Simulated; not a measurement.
**MgS: single points about a listed cell**

A set of self-consistent runs on MgS under further strains and shifts, swapped elements, distortions that keep the symmetry, to map its energy surface near the listed cell.

Computed with an electronic-structure code (DFT PBE, scalar-relativistic, plane waves, PAW, unless a step's input says otherwise).

1 further run of the same task is left out (set aside as unsound or not needed).

**1. The starting structure**

The structure is cubic, space group Fm-3m (No. 225). The conventional cell has a = 5.203 Å, b = 5.203 Å, c = 5.203 Å, α = 90.00°, β = 90.00°, γ = 90.00°. Mg (site symmetry m-3m) has 6 S at 2.60 Å as nearest neighbours. Around S (site symmetry m-3m) lie 6 Mg at 2.60 Å.

Coordinates:

```cif
data_structure
_symmetry_space_group_name_H-M 'P 1'
_symmetry_Int_Tables_number 1
_cell_length_a 3.6793
_cell_length_b 3.6793
_cell_length_c 3.6793
_cell_angle_alpha 60.000
_cell_angle_beta 60.000
_cell_angle_gamma 60.000
_cell_volume 35.22
loop_
_atom_site_label
_atom_site_type_symbol
_atom_site_fract_x
_atom_site_fract_y
_atom_site_fract_z
_atom_site_occupancy
Mg1 Mg 0.00000 0.00000 0.00000 1
S1 S 0.50000 0.50000 0.50000 1
```

The structure comes from the Crystallography Open Database.

**2. Substitution of an element, cell strained: Mg → Ca, first probe**

Against the listed cell: Ca takes all sites of Mg, and lengths are scaled by 1.085 as a first guess of the size; strain xx, yy, zz, yz, xz, xy = +4.7, +4.7, +4.7, +0.0, +0.0, +0.0 %.

File input.yaml:

```yaml
crystal:
  lattice:
    - [0.0, 2.9555543531, 2.9555543531]
    - [2.9555543531, 0.0, 2.9555543531]
    - [2.9555543531, 2.9555543531, 0.0]
  atoms:
    - { symbol: Ca, position: [0.0, 0.0, 0.0] }
    - { symbol: S, position: [0.5, 0.5, 0.5] }
basis:
  ecutwfc: 420
kpoints:
  mp_grid: { grid: [6, 6, 6] }
hamiltonian:
  xc: pbe
scf:
  occupations: { method: gaussian, width: 0.1 }
output:
  forces: true
  stress: true
  eigenvalues: true
```

Run with:

```console
$ dft run input.yaml --threads 1 --pin off --max-ram 1331MiB --backend cpu --events-out ev --progress --plain --runs-dir out
```

The program printed (excerpt; [...] marks lines left out):

```text
Warning: RAYON_NUM_THREADS=1 ignored (pool sized by the plan → 1); use --threads N
[...]
Pseudopotentials: kind: paw
Pseudopotential: Ca, paw, valence charge 10, recommended cutoff 420 eV (normal), Ca.paw
Pseudopotential: S, paw, valence charge 6, recommended cutoff 420 eV (normal), S.paw
Functional definition: PBE
[...]
Crystal: 2 atoms, lattice volume = 51.635 Å³
Basis set: ecut = 420 eV, 965 PW (Γ), exchange–correlation on 60×60×60 points (8 copies of the dense FFT grid, shifted against one another)
Bands: 12, of which v1, the nominal top of the filled ones, is band 8 counted from 1 (7 counted from 0)
Symmetry: 48 space group operations
Space group: Fm-3m (ITA 225), of the structure as read, at distance tolerance 3.7e-5 Å
k-points: 16 of 216
[...]
SCF iter   1: F=—  HF=-2723.180107 eV  |F-HF|=—  |Δ(HF+E_count)|=         —  Δρ=4.07e-4  dr2=9.71e-5  ethr=1.77e-3  ⟨swp⟩=6.8  Hψ=1312  notcnv=0
[...]
SCF iter   6: F=-2723.180172 eV  HF=-2723.180172 eV  |F-HF|=5.00e-11  |Δ(HF+E_count)|=   1.66e-9  Δρ=3.49e-7  dr2=4.95e-11  ethr=3.81e-12  ⟨swp⟩=1.1  Hψ=565  notcnv=0
[...]
SCF converged after 6 iterations
Free energy (F): -2723.180172 eV
[...]
E sigma→0 (E₀):  -2723.180172 eV
Fermi energy:    6.168602 eV
[...]
--- Forces (eV/Å), atoms counted from 1 ---
  atom   1  Ca    -0.00000000    -0.00000000     0.00000000
  atom   2  S      0.00000000     0.00000000     0.00000000
[...]
--- Stress (GPa, compression-positive) ---
       -4.737508       0.000000      -0.000000
        0.000000      -4.737508       0.000000
       -0.000000       0.000000      -4.737508
  P = ⅓ Tr σ = -4.7375 GPa (-47.375 kbar)
--- Band table (eV; the first three rows and the last of 16) ---
  k-point 0: bands = ["-34.7384", "-15.7015", "-15.7015", "-15.7015", "-6.0958", "4.8848", "4.8848", "4.8848", "8.3807", "9.0240", "9.0240", "9.0240"]
[...]
```

Wall time 2.2 s (1 thread of an x86-64 CPU, shared host); peak memory 0.3 GiB.

**3. One element swapped, cell strained: Mg → Ca**

Changes to input.yaml since step 2:

```diff
@@ -11,3 +11,3 @@
 kpoints:
-  mp_grid: { grid: [6, 6, 6] }
+  mp_grid: { grid: [8, 8, 8] }
 hamiltonian:
@@ -15,3 +15,3 @@
 scf:
-  occupations: { method: gaussian, width: 0.1 }
+  occupations: { method: gaussian, width: 0.02 }
 output:
```

Run with:

```console
$ dft run input.yaml --threads 1 --pin off --max-ram 1331MiB --backend cpu --events-out ev --progress --plain --runs-dir out
```

The program printed (excerpt; [...] marks lines left out):

```text
Warning: RAYON_NUM_THREADS=1 ignored (pool sized by the plan → 1); use --threads N
[...]
Pseudopotentials: kind: paw
Pseudopotential: Ca, paw, valence charge 10, recommended cutoff 420 eV (normal), Ca.paw
Pseudopotential: S, paw, valence charge 6, recommended cutoff 420 eV (normal), S.paw
Functional definition: PBE
[...]
Crystal: 2 atoms, lattice volume = 51.635 Å³
Basis set: ecut = 420 eV, 965 PW (Γ), exchange–correlation on 60×60×60 points (8 copies of the dense FFT grid, shifted against one another)
Bands: 12, of which v1, the nominal top of the filled ones, is band 8 counted from 1 (7 counted from 0)
Symmetry: 48 space group operations
Space group: Fm-3m (ITA 225), of the structure as read, at distance tolerance 3.7e-5 Å
k-points: 29 of 512
[...]
SCF iter   1: F=—  HF=-2723.180402 eV  |F-HF|=—  |Δ(HF+E_count)|=         —  Δρ=4.32e-4  dr2=1.08e-4  ethr=1.77e-3  ⟨swp⟩=7.4  Hψ=2521  notcnv=0
[...]
SCF iter   6: F=-2723.180506 eV  HF=-2723.180506 eV  |F-HF|=7.33e-10  |Δ(HF+E_count)|=   3.12e-9  Δρ=1.91e-6  dr2=2.36e-9  ethr=1.73e-10  ⟨swp⟩=2.2  Hψ=1092  notcnv=0
[...]
SCF converged after 6 iterations
Free energy (F): -2723.180506 eV
[...]
E sigma→0 (E₀):  -2723.180506 eV
Fermi energy:    6.168326 eV
[...]
--- Forces (eV/Å), atoms counted from 1 ---
  atom   1  Ca    -0.00000000    -0.00000000    -0.00000000
  atom   2  S      0.00000000    -0.00000000    -0.00000000
[...]
--- Stress (GPa, compression-positive) ---
       -4.740619      -0.000000      -0.000000
       -0.000000      -4.740619       0.000000
       -0.000000      -0.000000      -4.740619
  P = ⅓ Tr σ = -4.7406 GPa (-47.406 kbar)
--- Band table (eV; the first three rows and the last of 29) ---
  k-point 0: bands = ["-34.7382", "-15.7012", "-15.7012", "-15.7012", "-6.0964", "4.8843", "4.8843", "4.8843", "8.3805", "9.0241", "9.0241", "9.0241"]
[...]
```

Run time: 3 s. Hardware: 1 thread of an x86-64 CPU, shared host; peak memory 0.32 GiB.

**4. A change within a subgroup**

The change: strain xx, yy, zz, yz, xz, xy = +4.8, +3.3, +3.3, +0.0, -0.3, -0.3 %; atoms moved by 0.25 Å root mean square, at most 0.25 Å.

File input.yaml:

```yaml
crystal:
  lattice:
    - [-0.01404891, 2.686359724, 2.686359724]
    - [2.71872425, -0.007388686, 2.6796995]
    - [2.71872425, 2.6796995, -0.007388686]
  atoms:
    - { symbol: Mg, position: [0.0, -0.0679479159, 0.0679479159] }
    - { symbol: S, position: [0.5, 0.5679479159, 0.4320520841] }
basis:
  ecutwfc: 420
kpoints:
  mp_grid: { grid: [8, 8, 8] }
hamiltonian:
  xc: pbe
scf:
  occupations: { method: gaussian, width: 0.02 }
output:
  forces: true
  stress: true
  eigenvalues: true
```

Run with:

```console
$ dft run input.yaml --threads 1 --pin off --max-ram 1331MiB --backend cpu --events-out ev --progress --plain --runs-dir out
```

The program printed (excerpt; [...] marks lines left out):

```text
Warning: RAYON_NUM_THREADS=1 ignored (pool sized by the plan → 1); use --threads N
[...]
Pseudopotentials: kind: paw
Pseudopotential: Mg, paw, valence charge 10, recommended cutoff 420 eV (normal), Mg.paw
Pseudopotential: S, paw, valence charge 6, recommended cutoff 420 eV (normal), S.paw
Functional definition: PBE
[...]
Crystal: 2 atoms, lattice volume = 39.351 Å³
Basis set: ecut = 420 eV, 751 PW (Γ), exchange–correlation on 54×54×54 points (8 copies of the dense FFT grid, shifted against one another)
Bands: 12, of which v1, the nominal top of the filled ones, is band 8 counted from 1 (7 counted from 0)
Symmetry: 2 space group operations
Space group: C2 (ITA 5), of the structure as read, at distance tolerance 3.4e-5 Å
k-points: 150 of 512 (time reversal used)
[...]
SCF iter   1: F=—  HF=-2828.426373 eV  |F-HF|=—  |Δ(HF+E_count)|=         —  Δρ=7.09e-4  dr2=1.49e-4  ethr=1.77e-3  ⟨swp⟩=7.6  Hψ=11883  notcnv=0
[...]
SCF iter   6: F=-2828.426175 eV  HF=-2828.426175 eV  |F-HF|=8.49e-10  |Δ(HF+E_count)|=  7.91e-10  Δρ=1.52e-6  dr2=1.23e-9  ethr=2.96e-10  ⟨swp⟩=2.3  Hψ=6059  notcnv=0
[...]
SCF converged after 6 iterations
Free energy (F): -2828.426175 eV
[...]
E sigma→0 (E₀):  -2828.426175 eV
Fermi energy:    6.503584 eV
[...]
--- Forces (eV/Å), atoms counted from 1 ---
  atom   1  Mg    -0.00000000    -0.83733192     0.83733192
  atom   2  S     -0.00000000     0.83733086    -0.83733086
[...]
--- Stress (GPa, compression-positive) ---
       -6.655394       0.225263       0.225263
        0.225263       4.293698       1.593470
        0.225263       1.593470       4.293698
  P = ⅓ Tr σ = 0.6440 GPa (6.440 kbar)
--- Band table (eV; the first three rows and the last of 150) ---
  k-point 0: bands = ["-69.5978", "-36.3681", "-36.3550", "-36.3271", "-6.9969", "4.7477", "5.1282", "5.1940", "8.0700", "12.9137", "13.1004", "13.2907"]
[...]
```

Wall time 12 s (1 thread of an x86-64 CPU, shared host); peak memory 0.38 GiB.

**5. The same system, input altered**

Changes to input.yaml since step 4:

```diff
@@ -16,5 +16,6 @@
   occupations: { method: gaussian, width: 0.02 }
+  max_iter: 5
 output:
   forces: true
+  eigenvalues: true
   stress: true
-  eigenvalues: true
```

Run with:

```console
$ dft run input.yaml --threads 1 --pin off --max-ram 1331MiB --backend cpu --events-out ev --progress --plain --runs-dir out
```

The program printed (excerpt; [...] marks lines left out):

```text
Warning: RAYON_NUM_THREADS=1 ignored (pool sized by the plan → 1); use --threads N
[...]
Pseudopotentials: kind: paw
Pseudopotential: Mg, paw, valence charge 10, recommended cutoff 420 eV (normal), Mg.paw
Pseudopotential: S, paw, valence charge 6, recommended cutoff 420 eV (normal), S.paw
Functional definition: PBE
[...]
Crystal: 2 atoms, lattice volume = 39.351 Å³
Basis set: ecut = 420 eV, 751 PW (Γ), exchange–correlation on 54×54×54 points (8 copies of the dense FFT grid, shifted against one another)
Bands: 12, of which v1, the nominal top of the filled ones, is band 8 counted from 1 (7 counted from 0)
Symmetry: 2 space group operations
Space group: C2 (ITA 5), of the structure as read, at distance tolerance 3.4e-5 Å
k-points: 150 of 512 (time reversal used)
[...]
SCF iter   1: F=—  HF=-2828.426373 eV  |F-HF|=—  |Δ(HF+E_count)|=         —  Δρ=7.09e-4  dr2=1.49e-4  ethr=1.77e-3  ⟨swp⟩=7.6  Hψ=11883  notcnv=0
[...]
SCF iter   5: F=-2828.426175 eV  HF=-2828.426175 eV  |F-HF|=1.76e-8  |Δ(HF+E_count)|=   2.86e-7  Δρ=1.11e-5  dr2=4.83e-8  ethr=6.25e-10  ⟨swp⟩=3.9  Hψ=7113  notcnv=0
[...]
SCF converged after 5 iterations
Free energy (F): -2828.426175 eV
[...]
E sigma→0 (E₀):  -2828.426175 eV
Fermi energy:    6.503479 eV
[...]
--- Forces (eV/Å), atoms counted from 1 ---
  atom   1  Mg    -0.00000000    -0.83730491     0.83730491
  atom   2  S     -0.00000000     0.83734433    -0.83734433
[...]
--- Stress (GPa, compression-positive) ---
       -6.655462       0.225264       0.225264
        0.225265       4.293884       1.593796
        0.225265       1.593796       4.293884
  P = ⅓ Tr σ = 0.6441 GPa (6.441 kbar)
--- Band table (eV; the first three rows and the last of 150) ---
  k-point 0: bands = ["-69.5978", "-36.3680", "-36.3550", "-36.3271", "-6.9970", "4.7476", "5.1280", "5.1938", "8.0699", "12.9137", "13.1003", "13.2907"]
[...]
```

It took 13 s on 1 thread of an x86-64 CPU, shared host; peak memory 0.38 GiB.

**6. Checking the result**

The run converged and reported no error. Convergence says nothing about whether the input makes sense.

Look at the input: scf.max_iter is 5. The risk: too low a cap on iterations. No harm here: the energy lies within 1 meV an atom of the sound run's.

To undo it: delete scf.max_iter (the default then holds).

| run | ending | energy change | pressure (GPa) | gap (eV) | force (eV/Å) | cycles | time |
| --- | --- | --- | --- | --- | --- | --- | --- |
| step 4 | converged | 0 | 0.6 | 2.62 | 1.18 | 6 | 12 s |
| altered | converged | 0.0 meV/atom | 0.6 | 2.62 | 1.18 | 5 | 13 s |

Same state: the changed incidental keys leaves the energy within 0.5 meV/atom. Cost: 5 SCF cycles against 6.

**7. Forces of step 4**

Sizes of the forces (eV/Å): Mg1 1.18, S2 1.18.

**8. A distortion that keeps the symmetry**

Against the listed cell: strain xx, yy, zz, yz, xz, xy = -2.3, -2.3, -2.3, +0.0, +0.0, +0.0 %.

File input.yaml:

```yaml
crystal:
  lattice:
    - [0.0, 2.542228314, 2.542228314]
    - [2.542228314, 0.0, 2.542228314]
    - [2.542228314, 2.542228314, 0.0]
  atoms:
    - { symbol: Mg, position: [0.0, 0.0, 0.0] }
    - { symbol: S, position: [0.5, 0.5, 0.5] }
basis:
  ecutwfc: 420
kpoints:
  mp_grid: { grid: [8, 8, 8] }
hamiltonian:
  xc: pbe
scf:
  occupations: { method: gaussian, width: 0.02 }
output:
  forces: true
  stress: true
  eigenvalues: true
```

Run with:

```console
$ dft run input.yaml --threads 1 --pin off --max-ram 1331MiB --backend cpu --events-out ev --progress --plain --runs-dir out
```

The program printed (excerpt; [...] marks lines left out):

```text
Warning: RAYON_NUM_THREADS=1 ignored (pool sized by the plan → 1); use --threads N
[...]
Pseudopotentials: kind: paw
Pseudopotential: Mg, paw, valence charge 10, recommended cutoff 420 eV (normal), Mg.paw
Pseudopotential: S, paw, valence charge 6, recommended cutoff 420 eV (normal), S.paw
Functional definition: PBE
[...]
Crystal: 2 atoms, lattice volume = 32.860 Å³
Basis set: ecut = 420 eV, 645 PW (Γ), exchange–correlation on 50×50×50 points (8 copies of the dense FFT grid, shifted against one another)
Bands: 12, of which v1, the nominal top of the filled ones, is band 8 counted from 1 (7 counted from 0)
Symmetry: 48 space group operations
Space group: Fm-3m (ITA 225), of the structure as read, at distance tolerance 3.2e-5 Å
k-points: 29 of 512
[...]
SCF iter   1: F=—  HF=-2828.686461 eV  |F-HF|=—  |Δ(HF+E_count)|=         —  Δρ=5.41e-4  dr2=5.96e-5  ethr=1.77e-3  ⟨swp⟩=6.9  Hψ=2177  notcnv=0
[...]
SCF iter   6: F=-2828.686172 eV  HF=-2828.686172 eV  |F-HF|=2.83e-8  |Δ(HF+E_count)|=   2.40e-7  Δρ=9.32e-6  dr2=3.69e-8  ethr=6.25e-10  ⟨swp⟩=3.2  Hψ=1244  notcnv=0
[...]
SCF converged after 6 iterations
Free energy (F): -2828.686172 eV
[...]
E sigma→0 (E₀):  -2828.686172 eV
Fermi energy:    8.688318 eV
[...]
--- Forces (eV/Å), atoms counted from 1 ---
  atom   1  Mg    -0.00000000     0.00000000     0.00000000
  atom   2  S      0.00000000    -0.00000000    -0.00000000
[...]
--- Stress (GPa, compression-positive) ---
        7.430433      -0.000000       0.000000
        0.000000       7.430433      -0.000000
        0.000000      -0.000000       7.430433
  P = ⅓ Tr σ = 7.4304 GPa (74.304 kbar)
--- Band table (eV; the first three rows and the last of 29) ---
  k-point 0: bands = ["-67.3592", "-34.1108", "-34.1108", "-34.1108", "-5.8582", "7.2216", "7.2216", "7.2216", "11.5140", "15.0828", "15.0828", "15.0828"]
[...]
```

Run time: 3 s. Hardware: 1 thread of an x86-64 CPU, shared host; peak memory 0.29 GiB.

[end of part 1 of 2]
